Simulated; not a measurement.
A first try at a check of PAW against all-electron LAPW of Sb₃Au, space group P4/mmm, using the program through its Python package.

`sb3au_paw_lapw.py`:
```python
# -*- coding: utf-8 -*-
import dft as az
import numpy as np
import pandas as pd

XC = "pbesol"
KSPACING = 0.26
FILLING = "fixed"
MAX_SCF = 100


def count_gap(report):
    # lowest empty less highest filled band, counting bands; zero where they overlap
    return max(report.get("gap_by_band_count_ev") or 0.0, 0.0)

system = (
    az.Lattice.from_parameters(3.063195, 3.063195, 11.815135, alpha=90, beta=90, gamma=90)
    .space_group(123, hermann_mauguin="P4/mmm")
    .atom("Sb", (0.0, 0.0, 0.231221))
    .atom("Sb", (0.0, 0.0, 0.5))
    .atom("Au", (0.0, 0.0, 0.0))
)

setup = (
    system.calculation()
    .functional(XC)
    .kpoints(spacing=KSPACING)
    .occupations(FILLING)
    .scf(max_iterations=MAX_SCF)
    .stress()
    .forces()
    .band_table()
)
variants = {
    "PAW": setup.pseudopotentials("paw"),
    "LAPW": setup.pseudopotentials("all_electron", lapw=True),
}
rows = []
for label, variant in variants.items():
    report = variant.run().report
    levels = np.array(report["eigenvalues_ev"][0]) - report["fermi_energy_ev"]
    print(label, "levels at the first k-point near E_F:", np.round(levels[np.abs(levels) < 5], 3))
    rows.append((label, report["n_electrons"], np.trace(report["stress_gpa"]) / 3, float(np.abs(report["forces_ev_ang"]).max()), count_gap(report)))
print(pd.DataFrame(rows, columns=["treatment", "electrons in bands", "P GPa", "max force component eV/A", "gap by band count eV"]).round(4).to_string(index=False))
```

```console
$ python sb3au_paw_lapw.py
DeckWarning: basis.ecutwfc = 420 eV, auto-derived from the records' recommended cutoffs: set by Sb (normal level)
RunWarning: iter 1: σ=0 fill of 32 bands saw a band overlap (occupied 14.6321 eV > unoccupied 9.1796 eV) — on an unconverged iterate often a transient of an unconverged empty band; one that stands at [...]
RunWarning: a fill by count may have filled part of one level: at k-index 29 the highest filled band, 8.975829 eV, and the lowest empty band, 8.975829 eV, stand 3.553e-15 eV apart, within the solve's [...]
RunWarning: the bands overlap at the fill by count (32 filled at each k-point of a channel): the highest filled level, 14.638812 eV at k-index 1, stands 5.6686 eV over the lowest empty one, 8.970228 [...]
PAW levels at the first k-point near E_F: [-4.071 -2.841 -0.071 -0.071  0.683  0.683  1.124  1.124  3.526  3.798]
LAPW levels at the first k-point near E_F: [-4.069 -2.838 -0.071 -0.071  0.683  0.683  1.124  1.124  3.528  3.807
  4.299  4.626]
treatment  electrons in bands   P GPa  max force component eV/A  gap by band count eV
      PAW                64.0 -2.4203                    0.1785                   0.0
     LAPW               112.0 -2.4158                    0.1764                   0.0
```
(Warnings from the package without file and line, shortened, repeats left out.)

No error stopped it. What is wrong with the input all the same?

The fault: fixed occupations, though the bands overlap at this level of theory. The change:

```diff
--- before
+++ after
@@ -7,3 +7,3 @@
 KSPACING = 0.26
-FILLING = "fixed"
+SIGMA = 0.1
 MAX_SCF = 100
@@ -27,3 +27,3 @@
     .kpoints(spacing=KSPACING)
-    .occupations(FILLING)
+    .occupations(az.OccupationsMethod.COLD, width=SIGMA)
     .scf(max_iterations=MAX_SCF)
```

The mended script runs so:

Running `python sb3au_paw_lapw.py` prints:
```text
DeckWarning: basis.ecutwfc = 420 eV, auto-derived from the records' recommended cutoffs: set by Sb (normal level)
PAW levels at the first k-point near E_F: [-4.956 -4.811 -4.579 -3.069 -3.069 -2.242 -0.201  1.086  3.758  3.758
  4.582  4.582  4.961  4.961]
LAPW levels at the first k-point near E_F: [-4.957 -4.808 -4.584 -3.067 -3.067 -2.248 -0.201  1.087  3.756  3.756
  4.581  4.581  4.959  4.959]
treatment  electrons in bands   P GPa  max force component eV/A  gap by band count eV
      PAW                64.0 -3.3147                    0.0911                   0.0
     LAPW               112.0 -3.3060                    0.0937                   0.0
```
(Warnings from the package without file and line.)

What to keep in mind:
- The computed bands are complete only to about 3.7 eV above the Fermi level.
- A gap by band count of zero or less means overlapping bands, a metal.
- The structure comes from a database of computed cells and needn't be a stable or known phase.
- Gaps and levels are Kohn-Sham values on a finite set of k-points, without spin-orbit coupling.
- Pressure is positive in compression; the treatments may keep other shells as core, so totals and counts of electrons can differ.
- Hardware and time: 77 s on 1 thread of Arm Neoverse V2, with other jobs on the host, peak memory 0.89 GiB.
